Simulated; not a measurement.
**GaBHS (doublet): geometry optimisation**

Aim: relax a generated start of GaBHS (doublet) and see which bonds hold.

Method: UKS PBE0/def2-TZVP; program: unnamed code, Gaussian basis.

## Step 1: The starting structure

4 atoms, charge 0, spin multiplicity 2.

Atoms are counted from 1 here; the program's logs count them from 0.

Bond lengths: B1–Ga2 2.084 Å, B1–H4 1.168 Å, Ga2–S3 2.093 Å. Angles: Ga2–B1–H4 122.0°, B1–Ga2–S3 177.5°.

Coordinates:

```csv
atom,x (Å),y (Å),z (Å)
B1,-1.4070,-0.2856,-0.0024
Ga2,0.6767,-0.2632,-0.0017
S3,2.7669,-0.1491,-0.0003
H4,-2.0366,0.6979,0.0044
```

The start was built by rule and, where that kept it together, relaxed with GFN2-xTB. Sticks and bond lists go by distance. No spin-orbit coupling is included. 

## Step 2: Relaxation

File in.yaml:

```yaml
crystal:
  periodic: [false, false, false]
  atoms:
    - {symbol: B, position_ang: [-1.406992, -0.285637, -0.002419]}
    - {symbol: Ga, position_ang: [0.676715, -0.263186, -0.001682]}
    - {symbol: S, position_ang: [2.766852, -0.149074, -0.000256]}
    - {symbol: H, position_ang: [-2.036575, 0.697897, 0.004357]}
basis:
  gaussian: {orbitals: def2-TZVP}
magnetization: {spin_polarized: true, initial_magnetization: 1}
hamiltonian: {xc: pbe0}
relax: {f_tol: 0.004, max_steps: 80}
```

On the command line:

```console
dft run in.yaml --threads 1 --pin off --events-out ev --progress --plain --max-ram 2176MiB
```

Output:

```text
Functional definition: PBE0
  name "PBE0"
  cite "Adamo & Barone, J. Chem. Phys. 110, 6158 (1999) doi:10.1063/1.478522"
  cite "Perdew, Burke & Ernzerhof, Phys. Rev. Lett. 77, 3865 (1996) doi:10.1103/PhysRevLett.77.3865"
  parent pbe
  parameter a = 0.25
  parameter kappa = 0.804
  parameter beta = 0.06672455060314922
  exchange = (1 - a)*pbe_x(kappa = kappa, mu = beta*pi^2/3) + a*exact_x
  correlation = pbe_c(beta = beta)
897 factors; their error is unknown
mean field evaluation 1: about -63889.2051 eV, gradient 2.5e1 eV
mean field evaluation 2: about -63851.8695 eV, gradient 7.4e1 eV
mean field evaluation 4: about -63892.1451 eV, gradient 5.4e0 eV
mean field evaluation 8: about -63892.2924 eV, gradient 1.7e-1 eV
mean field evaluation 16: about -63892.5007 eV, gradient 1.5e-3 eV
mean field evaluation 32: about -63892.2614 eV, gradient 1.9e0 eV
mean field -63892.50065462 eV, -2348.0060911650 hartree, gradient 3.9e-5 eV, S^2 0.757316; 4 other end points of the search recorded, 0 dependent functions left out
the calculation of the forces begins
reference -63892.50068198 eV, -2348.0060921704 hartree; 27, 26 occupied and 95, 96 virtual orbitals, 897 factors
relax step   1: F+E_penalty+E_count = -63892.50065462 eV  Δ(F+E_penalty+E_count) = +0.000e0 eV  max|allowed force component| = 1.683e0 eV/Å  Δτ_max = 0.0000 Å  (70 SCF iters, accepted)
these checks for a lower state are left out or cut short: starts, cluster_reference, orbital_swaps, neighbouring_geometries, increment
897 factors; their error is unknown
mean field -63892.63352751 eV, -2348.0109741535 hartree, gradient 2.2e-5 eV, S^2 0.756432; 0 other end points of the search recorded, 0 dependent functions left out
the calculation of the forces begins
reference -63892.63355502 eV, -2348.0109751645 hartree; 27, 26 occupied and 95, 96 virtual orbitals, 897 factors
relax step   2: F+E_penalty+E_count = -63892.63352751 eV  Δ(F+E_penalty+E_count) = -1.329e-1 eV  max|allowed force component| = 4.933e-1 eV/Å  Δτ_max = 0.1043 Å  (44 SCF iters, accepted)
these checks for a lower state are left out or cut short: starts, cluster_reference, orbital_swaps, neighbouring_geometries, increment
897 factors; their error is unknown
mean field -63892.65871476 eV, -2348.0118997680 hartree, gradient 1.4e-5 eV, S^2 0.756948; 0 other end points of the search recorded, 0 dependent functions left out
the calculation of the forces begins
reference -63892.65874231 eV, -2348.0119007802 hartree; 27, 26 occupied and 95, 96 virtual orbitals, 897 factors
relax step   3: F+E_penalty+E_count = -63892.65871476 eV  Δ(F+E_penalty+E_count) = -2.519e-2 eV  max|allowed force component| = 2.848e-1 eV/Å  Δτ_max = 0.0652 Å  (47 SCF iters, accepted)
these checks for a lower state are left out or cut short: starts, cluster_reference, orbital_swaps, neighbouring_geometries, increment
897 factors; their error is unknown
mean field -63892.66920534 eV, -2348.0122852895 hartree, gradient 1.7e-5 eV, S^2 0.757172; 0 other end points of the search recorded, 0 dependent functions left out
the calculation of the forces begins
reference -63892.66923270 eV, -2348.0122862949 hartree; 27, 26 occupied and 95, 96 virtual orbitals, 897 factors
relax step   4: F+E_penalty+E_count = -63892.66920534 eV  Δ(F+E_penalty+E_count) = -1.049e-2 eV  max|allowed force component| = 3.265e-1 eV/Å  Δτ_max = 0.0998 Å  (61 SCF iters, accepted)
these checks for a lower state are left out or cut short: starts, cluster_reference, orbital_swaps, neighbouring_geometries, increment
897 factors; their error is unknown
mean field evaluation 64: about -63892.6715 eV, gradient 2.5e-5 eV
mean field -63892.67146944 eV, -2348.0123684937 hartree, gradient 7.4e-6 eV, S^2 0.757237; 0 other end points of the search recorded, 0 dependent functions left out
the calculation of the forces begins
reference -63892.67149673 eV, -2348.0123694967 hartree; 27, 26 occupied and 95, 96 virtual orbitals, 897 factors
relax step   5: F+E_penalty+E_count = -63892.67146944 eV  Δ(F+E_penalty+E_count) = -2.264e-3 eV  max|allowed force component| = 4.106e-2 eV/Å  Δτ_max = 0.0238 Å  (61 SCF iters, accepted)
these checks for a lower state are left out or cut short: starts, cluster_reference, orbital_swaps, neighbouring_geometries, increment
897 factors; their error is unknown
mean field -63892.67163013 eV, -2348.0123743988 hartree, gradient 9.6e-6 eV, S^2 0.757250; 0 other end points of the search recorded, 0 dependent functions left out
the calculation of the forces begins
reference -63892.67165745 eV, -2348.0123754028 hartree; 27, 26 occupied and 95, 96 virtual orbitals, 897 factors
relax step   6: F+E_penalty+E_count = -63892.67163013 eV  Δ(F+E_penalty+E_count) = -1.607e-4 eV  max|allowed force component| = 9.012e-3 eV/Å  Δτ_max = 0.0091 Å  (58 SCF iters, accepted)
these checks for a lower state are left out or cut short: starts, cluster_reference, orbital_swaps, neighbouring_geometries, increment
897 factors; their error is unknown
mean field -63892.67163222 eV, -2348.0123744758 hartree, gradient 1.6e-5 eV, S^2 0.757245; 0 other end points of the search recorded, 0 dependent functions left out
the calculation of the forces begins
reference -63892.67165954 eV, -2348.0123754796 hartree; 27, 26 occupied and 95, 96 virtual orbitals, 897 factors
relax step   7: F+E_penalty+E_count = -63892.67163222 eV  Δ(F+E_penalty+E_count) = -2.094e-6 eV  max|allowed force component| = 1.484e-3 eV/Å  Δτ_max = 0.0010 Å  (51 SCF iters, accepted)
897 factors; their error is unknown
mean field evaluation 96: about -63892.6716 eV, gradient 7.9e-3 eV
mean field -63892.67163222 eV, -2348.0123744758 hartree, gradient 1.5e-5 eV, S^2 0.757245; 5 other end points of the search recorded, 0 dependent functions left out
the calculation of the forces begins
reference -63892.67165954 eV, -2348.0123754796 hartree; 27, 26 occupied and 95, 96 virtual orbitals, 897 factors
Total energy: -63892.67165954 eV, -2348.0123754796 hartree
Atom 0 at    -1.259376    -0.124199    -0.001239 Å, force     0.001243    -0.000388    -0.000002 eV/Å
Atom 1 at     0.748298    -0.113596    -0.000590 Å, force    -0.001484     0.000034    -0.000000 eV/Å
Atom 2 at     2.753617    -0.301502    -0.001345 Å, force     0.000862    -0.000061    -0.000000 eV/Å
Atom 3 at    -2.242540     0.539298     0.003174 Å, force    -0.000620     0.000414     0.000003 eV/Å
Dipole moment:    -0.849102     0.133715     0.000703 e Å
```

Run time: 83 s. Hardware: 1 thread of Intel Xeon Platinum 8375C at 2.90GHz, shared host; peak memory 0.33 GiB.

Energy and force along the way:

```
step  energy from step 1 (eV)  largest force component (eV/Å)
   1                   0.0000                          1.6830
   2                  -0.1329                          0.4933
   3                  -0.1581                          0.2848
   4                  -0.1685                          0.3265
   5                  -0.1708                          0.0411
   6                  -0.1710                          0.0090
   7                  -0.1710                          0.0015
```

Bonds that changed most:

```
  bond  before (Å)  after (Å)  change (Å)
Ga2–S3       2.093      2.014      -0.079
B1–Ga2       2.084      2.008      -0.076
 B1–H4       1.168      1.186      +0.018
```

Mulliken charges at the end point, from the report:

```
atom  value (e)
  B1       0.11
 Ga2       0.11
  S3      -0.32
  H4       0.10
```

At the end: Bond lengths: B1–Ga2 2.008 Å, B1–H4 1.186 Å, Ga2–S3 2.014 Å. Angles: Ga2–B1–H4 145.7°, B1–Ga2–S3 174.3°.

## Step 3: What came out

| quantity | value |
| --- | --- |
| steps | 7 |
| energy gained | 0.171 eV |
| shift from the start (rms) | 0.204 Å |
| total energy | -63892.6717 eV |
| dipole moment | 4.13 D |
| ⟨S²⟩ | 0.757 |

The bonds of the start are those of the end. Ga2–S3 went from 2.093 to 2.014 Å. No vibrations were run, so this is a stationary point, not a proven minimum, and this spin need not be the ground state's.
